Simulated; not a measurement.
# BeGaH (singlet): correlated methods under varied settings at angle Ga1–Be2–H3 = 73.1°

Aim: run BeGaH (singlet) at one geometry under a spread of methods and options, and see what each costs and gives.

The runs use an electronic-structure code, Gaussian basis; the settings change from run to run.

17 further runs of the same task are left out: 14 that didn't finish, 3 set aside as unsound or not needed. Runs told in other sessions of the task aren't counted.

### Step 1. What is computed

The geometry derives from a PBE0/def2-TZVP stationary point (not a proven minimum). One angle is set to the value named; bond lengths are kept. No spin-orbit coupling is included. The filled d shell of Ga may be among the frozen orbitals whatever the setting's name suggests.

3 atoms, charge 0, spin multiplicity 1.

Atoms are counted from 1 here; the program's logs count them from 0.

Bond lengths: Be2–H3 1.359 Å.

### Step 2. BCCD(T) on UHF/6-31G

Contents of in.yaml:

```yaml
crystal:
  periodic: [false, false, false]
  atoms:
    - {symbol: Ga, position_ang: [0.240936, 0.000000, 0.199074]}
    - {symbol: Be, position_ang: [-1.786357, 0.000000, -1.303784]}
    - {symbol: H, position_ang: [-0.694324, 0.000000, -2.113321]}
basis:
  gaussian: {orbitals: 6-31G}
magnetization: {spin_polarized: true, initial_magnetization: 0}
correlation: {method: bccd_t, electrons: valence, diis_vectors: 2}
scf: {lower_state_search: light}
```

Run with:

```
$ dft run in.yaml --threads 1 --pin off --events-out ev --progress --plain --max-ram 2393MiB
```

Output:

```text
Functional definition: HF
  name "HF"
  cite "Fock, Z. Phys. 61, 126 (1930) doi:10.1007/BF01340294"
  parent pbe
  exchange = exact_x
  correlation = 0
407 factors; integrals over basis functions are off by at most 3.5e-4 eV
mean field evaluation 1: about -52735.5880 eV, gradient 5.6e0 eV
mean field evaluation 2: about -52735.6721 eV, gradient 5.7e0 eV
mean field evaluation 4: about -52736.4554 eV, gradient 1.3e0 eV
mean field evaluation 8: about -52736.5315 eV, gradient 1.3e-1 eV
mean field evaluation 16: about -52736.6809 eV, gradient 9.3e-1 eV
mean field evaluation 32: about -52736.5967 eV, gradient 7.7e-3 eV
mean field evaluation 64: about -52732.1377 eV, gradient 9.6e0 eV
mean field evaluation 96: about -52735.7861 eV, gradient 3.2e0 eV
mean field evaluation 128: about -52736.1222 eV, gradient 3.4e0 eV
mean field evaluation 160: about -52735.4319 eV, gradient 6.1e0 eV
mean field evaluation 192: about -52732.9263 eV, gradient 5.2e0 eV
mean field evaluation 224: about -52736.5503 eV, gradient 1.5e-1 eV
mean field evaluation 256: about -52736.5279 eV, gradient 4.1e-1 eV
mean field evaluation 288: about -52736.5534 eV, gradient 4.8e-2 eV
mean field evaluation 320: about -52735.7480 eV, gradient 1.5e-1 eV
mean field evaluation 352: about -52735.3798 eV, gradient 2.0e0 eV
mean field evaluation 384: about -52735.7510 eV, gradient 3.2e-3 eV
mean field evaluation 416: about -52733.9242 eV, gradient 5.2e0 eV
mean field evaluation 448: about -52732.6853 eV, gradient 6.8e0 eV
mean field evaluation 480: about -52736.5192 eV, gradient 1.5e0 eV
mean field evaluation 512: about -52734.4756 eV, gradient 9.4e-1 eV
mean field evaluation 544: about -52733.5252 eV, gradient 2.5e-4 eV
mean field evaluation 576: about -52735.1412 eV, gradient 4.3e0 eV
mean field evaluation 608: about -52735.8254 eV, gradient 3.9e-1 eV
mean field evaluation 640: about -52735.7525 eV, gradient 4.9e-2 eV
mean field evaluation 672: about -52733.5252 eV, gradient 6.0e-3 eV
mean field evaluation 704: about -52736.5170 eV, gradient 4.0e-1 eV
mean field evaluation 736: about -52737.0221 eV, gradient 9.0e-3 eV
mean field evaluation 768: about -52735.7509 eV, gradient 3.3e-1 eV
mean field evaluation 800: about -52736.5529 eV, gradient 1.1e-1 eV
mean field evaluation 832: about -52733.5252 eV, gradient 1.9e-3 eV
mean field evaluation 864: about -52736.6470 eV, gradient 1.4e0 eV
mean field evaluation 896: about -52736.5536 eV, gradient 3.0e-2 eV
mean field evaluation 928: about -52735.7644 eV, gradient 8.9e-1 eV
mean field evaluation 960: about -52734.4781 eV, gradient 7.7e-3 eV
mean field evaluation 992: about -52733.9412 eV, gradient 5.4e-3 eV
mean field -52737.02211465 eV, -1938.0498162758 hartree, gradient 7.1e-6 eV, S^2 0.764090; 21 other end points of the search recorded, 0 dependent functions left out
determinant -52737.02211465 eV, -1938.0498162758 hartree, with singles and doubles -52743.05657229 eV, -1938.2715785038 hartree
determinant -52736.55375574 eV, -1938.0326044033 hartree, with singles and doubles -52742.51661180 eV, -1938.2517353220 hartree
determinant -52735.82704778 eV, -1938.0058983783 hartree, with singles and doubles -52742.12968808 eV, -1938.2375161374 hartree
determinant -52735.75270489 eV, -1938.0031663275 hartree, with singles and doubles -52741.76218916 eV, -1938.2240108014 hartree
determinant -52735.75102583 eV, -1938.0031046232 hartree, with singles and doubles -52741.82290103 eV, -1938.2262419212 hartree
determinant -52734.47808247 eV, -1937.9563248177 hartree, with singles and doubles -52740.53707880 eV, -1938.1789888258 hartree
determinant -52733.94120337 eV, -1937.9365948747 hartree, with singles and doubles -52739.95807704 eV, -1938.1577109038 hartree
determinant -52733.52515426 eV, -1937.9213053520 hartree, with singles and doubles -52740.24481008 eV, -1938.1682481487 hartree
determinant -52737.02211465 eV, -1938.0498162758 hartree, with singles and doubles -52743.15169273 eV, -1938.2750741157 hartree
determinant -52736.55375574 eV, -1938.0326044033 hartree, with singles and doubles -52742.54530906 eV, -1938.2527899267 hartree
9 core orbitals not correlated, not the lowest: weight in the atoms' cores, before any rotation towards them, 1.000 or more for the frozen orbitals, at most 0.000 for the correlated occupied ones
reference -52737.02211465 eV, -1938.0498162758 hartree; 9, 9 occupied and 22, 22 virtual orbitals, 407 factors
second order -5.80700115 eV of doubles, -0.00000000 eV of singles
cycle   1  -6.28149798 eV  change   -1.5e-1 eV  update   8.5e-2
cycle   2  -6.18805406 eV  change    9.3e-2 eV  update   3.9e-2
cycle   3  -6.14331453 eV  change    4.5e-2 eV  update   2.1e-2
cycle   4  -6.12570439 eV  change    1.8e-2 eV  update   1.2e-2
cycle   5  -6.12171232 eV  change    4.0e-3 eV  update   8.1e-3
cycle   6  -6.12188549 eV  change   -1.7e-4 eV  update   5.9e-3
cycle   7  -6.12650732 eV  change   -4.6e-3 eV  update   5.0e-3
cycle   8  -6.13049818 eV  change   -4.0e-3 eV  update   4.5e-3
cycle   9  -6.13544401 eV  change   -4.9e-3 eV  update   4.1e-3
cycle  10  -6.13841863 eV  change   -3.0e-3 eV  update   3.8e-3
cycle  11  -6.14200087 eV  change   -3.6e-3 eV  update   3.4e-3
cycle  12  -6.14288964 eV  change   -8.9e-4 eV  update   3.0e-3
cycle  13  -6.14428291 eV  change   -1.4e-3 eV  update   2.6e-3
cycle  14  -6.14344336 eV  change    8.4e-4 eV  update   2.1e-3
cycle  15  -6.14095576 eV  change    2.5e-3 eV  update   1.6e-3
cycle  16  -6.13797744 eV  change    3.0e-3 eV  update   1.2e-3
cycle  17  -6.13614967 eV  change    1.8e-3 eV  update   8.2e-4
cycle  18  -6.13500153 eV  change    1.1e-3 eV  update   6.3e-4
cycle  19  -6.13430416 eV  change    7.0e-4 eV  update   5.1e-4
cycle  20  -6.13394348 eV  change    3.6e-4 eV  update   4.4e-4
cycle  21  -6.13375881 eV  change    1.8e-4 eV  update   4.0e-4
cycle  22  -6.13365143 eV  change    1.1e-4 eV  update   3.7e-4
cycle  23  -6.13360647 eV  change    4.5e-5 eV  update   3.6e-4
cycle  24  -6.13360852 eV  change   -2.1e-6 eV  update   3.4e-4
cycle  25  -6.13363752 eV  change   -2.9e-5 eV  update   3.3e-4
cycle  26  -6.13370181 eV  change   -6.4e-5 eV  update   3.2e-4
cycle  27  -6.13378567 eV  change   -8.4e-5 eV  update   3.0e-4
cycle  28  -6.13392442 eV  change   -1.4e-4 eV  update   2.8e-4
cycle  29  -6.13407982 eV  change   -1.6e-4 eV  update   2.4e-4
cycle  30  -6.13424127 eV  change   -1.6e-4 eV  update   2.1e-4
cycle  31  -6.13436347 eV  change   -1.2e-4 eV  update   1.7e-4
cycle  32  -6.13445169 eV  change   -8.8e-5 eV  update   1.3e-4
cycle  33  -6.13450475 eV  change   -5.3e-5 eV  update   1.1e-4
cycle  34  -6.13454483 eV  change   -4.0e-5 eV  update   9.2e-5
cycle  35  -6.13456582 eV  change   -2.1e-5 eV  update   8.0e-5
cycle  36  -6.13458116 eV  change   -1.5e-5 eV  update   7.3e-5
cycle  37  -6.13458836 eV  change   -7.2e-6 eV  update   6.9e-5
cycle  38  -6.13459553 eV  change   -7.2e-6 eV  update   6.6e-5
cycle  39  -6.13459591 eV  change   -3.8e-7 eV  update   6.3e-5
cycle  40  -6.13459665 eV  change   -7.4e-7 eV  update   6.1e-5
cycle  41  -6.13459271 eV  change    3.9e-6 eV  update   6.0e-5
cycle  42  -6.13458805 eV  change    4.7e-6 eV  update   5.8e-5
cycle  43  -6.13457455 eV  change    1.3e-5 eV  update   5.5e-5
cycle  44  -6.13455613 eV  change    1.8e-5 eV  update   5.1e-5
cycle  45  -6.13453163 eV  change    2.4e-5 eV  update   4.5e-5
cycle  46  -6.13450443 eV  change    2.7e-5 eV  update   3.9e-5
cycle  47  -6.13447808 eV  change    2.6e-5 eV  update   3.2e-5
cycle  48  -6.13446196 eV  change    1.6e-5 eV  update   2.5e-5
cycle  49  -6.13445012 eV  change    1.2e-5 eV  update   2.1e-5
perturbative correction -0.14995828 eV, -0.0055108653 hartree
Total energy: -52743.30652305 eV, -1938.2807640250 hartree
```

Run time: 8.5 s. Hardware: 1 thread of INTEL XEON PLATINUM 8581C at 2.10GHz, shared host.

From the report: ⟨S²⟩ of the determinant 0.764 (pure singlet: 0.00); correlation -6.2844 eV; largest double amplitude 0.20. The determinant of BCCD(T) (⟨S²⟩ 0.76) is far from a pure spin state, so its energy mixes those of several spin states; that is harmless only where they are near-degenerate.

### Step 3. CCSD(T) on RHF/6-31G

Contents of in.yaml:

```yaml
crystal:
  periodic: [false, false, false]
  atoms:
    - {symbol: Ga, position_ang: [0.240936, 0.000000, 0.199074]}
    - {symbol: Be, position_ang: [-1.786357, 0.000000, -1.303784]}
    - {symbol: H, position_ang: [-0.694324, 0.000000, -2.113321]}
basis:
  gaussian: {orbitals: 6-31G, point_charges: [{charge: -0.50, position_ang: [3.464, 0.302, -0.836]}]}
magnetization: {spin_polarized: false}
correlation: {method: ccsd_t, electrons: outside_noble_gas}
```

Same command.

Output:

```text
Functional definition: HF
  name "HF"
  cite "Fock, Z. Phys. 61, 126 (1930) doi:10.1007/BF01340294"
  parent pbe
  exchange = exact_x
  correlation = 0
407 factors; integrals over basis functions are off by at most 3.5e-4 eV
mean field evaluation 1: about -52735.5464 eV, gradient 8.5e0 eV
mean field evaluation 2: about -52735.6360 eV, gradient 8.6e0 eV
mean field evaluation 4: about -52736.4716 eV, gradient 1.8e0 eV
mean field evaluation 8: about -52736.5345 eV, gradient 1.7e-1 eV
mean field evaluation 16: about -52735.5463 eV, gradient 8.5e0 eV
mean field evaluation 32: about -52733.8025 eV, gradient 2.1e-1 eV
mean field evaluation 64: about -52733.1430 eV, gradient 1.0e-2 eV
mean field -52736.53600647 eV, -1938.0319521297 hartree, gradient 2.0e-6 eV, S^2 0.000000; 2 other end points of the search recorded, 0 dependent functions left out; unrestricted orbitals would lower it
determinant -52736.53600647 eV, -1938.0319521297 hartree, with singles and doubles -52739.05009011 eV, -1938.1243429996 hartree
determinant -52733.74527407 eV, -1937.9293946059 hartree, with singles and doubles -52736.31816729 eV, -1938.0239466876 hartree
determinant -52733.14297823 eV, -1937.9072606417 hartree, with singles and doubles -52735.61092731 eV, -1937.9979560977 hartree
15 core orbitals not correlated: weight in the atoms' cores, before any rotation towards them, 0.999 or more for the frozen orbitals, at most 0.000 for the correlated occupied ones
reference -52736.53600647 eV, -1938.0319521297 hartree; 3, 3 occupied and 22, 22 virtual orbitals, 407 factors
second order -1.65770976 eV of doubles, -0.00000000 eV of singles
cycle   1  -2.50178790 eV  change   -4.0e-2 eV  update   1.6e-2
cycle   2  -2.50474977 eV  change   -3.0e-3 eV  update   5.1e-3
cycle   3  -2.50676085 eV  change   -2.0e-3 eV  update   2.5e-3
cycle   4  -2.50756405 eV  change   -8.0e-4 eV  update   1.6e-3
cycle   5  -2.50791160 eV  change   -3.5e-4 eV  update   9.0e-4
cycle   6  -2.50820222 eV  change   -2.9e-4 eV  update   3.5e-4
cycle   7  -2.50830818 eV  change   -1.1e-4 eV  update   1.3e-4
cycle   8  -2.50832618 eV  change   -1.8e-5 eV  update   6.7e-5
cycle   9  -2.50833714 eV  change   -1.1e-5 eV  update   4.5e-5
cycle  10  -2.50834192 eV  change   -4.8e-6 eV  update   3.2e-5
cycle  11  -2.50834015 eV  change    1.8e-6 eV  update   1.9e-5
cycle  12  -2.50833586 eV  change    4.3e-6 eV  update   1.0e-5
cycle  13  -2.50833425 eV  change    1.6e-6 eV  update   5.0e-6
perturbative correction -0.07090979 eV, -0.0026058867 hartree
Total energy: -52739.11525051 eV, -1938.1267376000 hartree
```

Wall time 0.69 s (1 thread of INTEL XEON PLATINUM 8581C at 2.10GHz, shared host).

From the report: correlation -2.5792 eV; T1 0.044; largest double amplitude 0.16.

### Step 4. BCCD on UHF/def2-mTZVP

Contents of in.yaml:

```yaml
crystal:
  periodic: [false, false, false]
  atoms:
    - {symbol: Ga, position_ang: [0.240936, 0.000000, 0.199074]}
    - {symbol: Be, position_ang: [-1.786357, 0.000000, -1.303784]}
    - {symbol: H, position_ang: [-0.694324, 0.000000, -2.113321]}
basis:
  gaussian: {orbitals: def2-mTZVP}
magnetization: {spin_polarized: true, initial_magnetization: 0}
correlation: {method: bccd, electrons: valence}
scf: {lower_state_search: full}
output: {forces: true}
```

Same command.

Output:

```text
Functional definition: HF
  name "HF"
  cite "Fock, Z. Phys. 61, 126 (1930) doi:10.1007/BF01340294"
  parent pbe
  exchange = exact_x
  correlation = 0
512 factors; integrals over basis functions are off by at most 5.6e-4 eV
mean field evaluation 1: about -52744.4969 eV, gradient 6.4e0 eV
mean field evaluation 2: about -52744.4962 eV, gradient 6.4e0 eV
mean field evaluation 4: about -52745.4172 eV, gradient 1.7e0 eV
mean field evaluation 8: about -52745.5021 eV, gradient 1.5e-1 eV
mean field evaluation 16: about -52745.5433 eV, gradient 2.8e-1 eV
mean field evaluation 32: about -52745.4661 eV, gradient 7.6e-1 eV
mean field evaluation 64: about -52746.0057 eV, gradient 2.9e-6 eV
mean field evaluation 96: about -52745.9894 eV, gradient 6.7e-1 eV
mean field evaluation 128: about -52745.2774 eV, gradient 4.7e0 eV
mean field evaluation 160: about -52745.9750 eV, gradient 7.3e-1 eV
mean field evaluation 192: about -52744.4989 eV, gradient 3.1e0 eV
mean field evaluation 224: about -52739.1104 eV, gradient 4.3e0 eV
mean field evaluation 256: about -52744.7438 eV, gradient 6.3e-2 eV
mean field evaluation 288: about -52744.7581 eV, gradient 1.8e-1 eV
mean field evaluation 320: about -52744.2551 eV, gradient 2.1e0 eV
mean field evaluation 352: about -52744.4852 eV, gradient 2.5e0 eV
mean field evaluation 384: about -52742.4650 eV, gradient 1.6e-1 eV
mean field evaluation 416: about -52745.5020 eV, gradient 3.3e-2 eV
mean field evaluation 448: about -52744.8641 eV, gradient 1.3e0 eV
mean field evaluation 480: about -52742.5510 eV, gradient 4.0e-1 eV
mean field evaluation 512: about -52745.5014 eV, gradient 1.2e-1 eV
mean field evaluation 544: about -52744.8559 eV, gradient 8.3e-4 eV
mean field evaluation 576: about -52744.7455 eV, gradient 5.6e-2 eV
mean field evaluation 608: about -52744.8559 eV, gradient 8.3e-4 eV
mean field -52746.00567275 eV, -1938.3799559467 hartree, gradient 2.8e-6 eV, S^2 0.783172; 19 other end points of the search recorded, 0 dependent functions left out
determinant -52746.00567275 eV, -1938.3799559467 hartree, with singles and doubles -52751.81342036 eV, -1938.5933867350 hartree
determinant -52745.50215893 eV, -1938.3614521554 hartree, with singles and doubles -52751.29705228 eV, -1938.5744105579 hartree
determinant -52744.85589214 eV, -1938.3377022887 hartree, with singles and doubles -52751.00550034 eV, -1938.5636962217 hartree
determinant -52743.51260356 eV, -1938.2883373440 hartree, with singles and doubles -52749.50804715 eV, -1938.5086658319 hartree
determinant -52742.55304437 eV, -1938.2530741940 hartree, with singles and doubles -52748.93070917 eV, -1938.4874490524 hartree
determinant -52746.00567275 eV, -1938.3799559467 hartree, with singles and doubles -52751.86915842 eV, -1938.5954350708 hartree
determinant -52745.50215893 eV, -1938.3614521554 hartree, with singles and doubles -52751.30752542 eV, -1938.5747954385 hartree
9 core orbitals not correlated, not the lowest: weight in the atoms' cores, before any rotation towards them, 1.000 or more for the frozen orbitals, at most 0.000 for the correlated occupied ones
reference -52746.00567275 eV, -1938.3799559467 hartree; 9, 9 occupied and 32, 32 virtual orbitals, 512 factors
second order -5.27305818 eV of doubles, -0.00000000 eV of singles
cycle   1  -5.89878146 eV  change   -3.5e-2 eV  update   5.3e-2
cycle   2  -5.85324310 eV  change    4.6e-2 eV  update   2.3e-2
cycle   3  -5.83681056 eV  change    1.6e-2 eV  update   1.4e-2
cycle   4  -5.82704217 eV  change    9.8e-3 eV  update   9.1e-3
cycle   5  -5.83495459 eV  change   -7.9e-3 eV  update   6.6e-3
cycle   6  -5.83347530 eV  change    1.5e-3 eV  update   5.4e-3
cycle   7  -5.83900993 eV  change   -5.5e-3 eV  update   4.8e-3
cycle   8  -5.84837350 eV  change   -9.4e-3 eV  update   4.4e-3
cycle   9  -5.84801169 eV  change    3.6e-4 eV  update   4.0e-3
cycle  10  -5.86079607 eV  change   -1.3e-2 eV  update   3.3e-3
cycle  11  -5.84945995 eV  change    1.1e-2 eV  update   3.4e-3
cycle  12  -5.86460442 eV  change   -1.5e-2 eV  update   2.1e-3
cycle  13  -5.85117580 eV  change    1.3e-2 eV  update   2.7e-3
cycle  14  -5.85284053 eV  change   -1.7e-3 eV  update   1.1e-3
cycle  15  -5.84780294 eV  change    5.0e-3 eV  update   8.5e-4
cycle  16  -5.84665992 eV  change    1.1e-3 eV  update   3.1e-4
cycle  17  -5.84707006 eV  change   -4.1e-4 eV  update   1.8e-4
cycle  18  -5.84660618 eV  change    4.6e-4 eV  update   1.6e-4
cycle  19  -5.84606910 eV  change    5.4e-4 eV  update   8.4e-5
cycle  20  -5.84621696 eV  change   -1.5e-4 eV  update   5.1e-5
cycle  21  -5.84622151 eV  change   -4.5e-6 eV  update   3.1e-5
cycle  22  -5.84617595 eV  change    4.6e-5 eV  update   2.0e-5
cycle  23  -5.84615468 eV  change    2.1e-5 eV  update   1.3e-5
cycle  24  -5.84615437 eV  change    3.2e-7 eV  update   9.4e-6
cycle  25  -5.84614689 eV  change    7.5e-6 eV  update   6.9e-6
cycle  26  -5.84614564 eV  change    1.2e-6 eV  update   5.5e-6
cycle  27  -5.84614594 eV  change   -3.0e-7 eV  update   4.6e-6
cycle  28  -5.84615073 eV  change   -4.8e-6 eV  update   4.1e-6
cycle  29  -5.84615175 eV  change   -1.0e-6 eV  update   3.5e-6
cycle  30  -5.84615213 eV  change   -3.9e-7 eV  update   2.7e-6
cycle  31  -5.84615051 eV  change    1.6e-6 eV  update   2.0e-6
cycle  32  -5.84614909 eV  change    1.4e-6 eV  update   1.5e-6
cycle  33  -5.84614633 eV  change    2.8e-6 eV  update   9.6e-7
cycle  34  -5.84614761 eV  change   -1.3e-6 eV  update   4.8e-7
cycle  35  -5.84614800 eV  change   -3.9e-7 eV  update   2.3e-7
cycle  36  -5.84614786 eV  change    1.4e-7 eV  update   1.4e-7
the calculation of the forces begins
Total energy: -52751.85182061 eV, -1938.5947979178 hartree
Atom 0 at     0.240936     0.000000     0.199074 Å, force    -0.576686    -0.000000    -0.259723 eV/Å
Atom 1 at    -1.786357     0.000000    -1.303784 Å, force    -0.190690     0.000000     1.140063 eV/Å
Atom 2 at    -0.694324     0.000000    -2.113321 Å, force     0.767377    -0.000000    -0.880340 eV/Å
Dipole moment:     0.155528    -0.000000     0.067897 e Å
```

Wall time 18 s (1 thread of INTEL XEON PLATINUM 8581C at 2.10GHz, shared host).

From the report: ⟨S²⟩ of the determinant 0.783 (pure singlet: 0.00); correlation -5.8461 eV; largest double amplitude 0.18. The determinant of BCCD (⟨S²⟩ 0.78) is far from a pure spin state, so its energy mixes those of several spin states; that is harmless only where they are near-degenerate.

(Part 1 of 2 ends here.)

Hardware used for the timed runs behind this: one thread of Intel Xeon Platinum 8581C. The machines were shared with other jobs. The program was a development build.
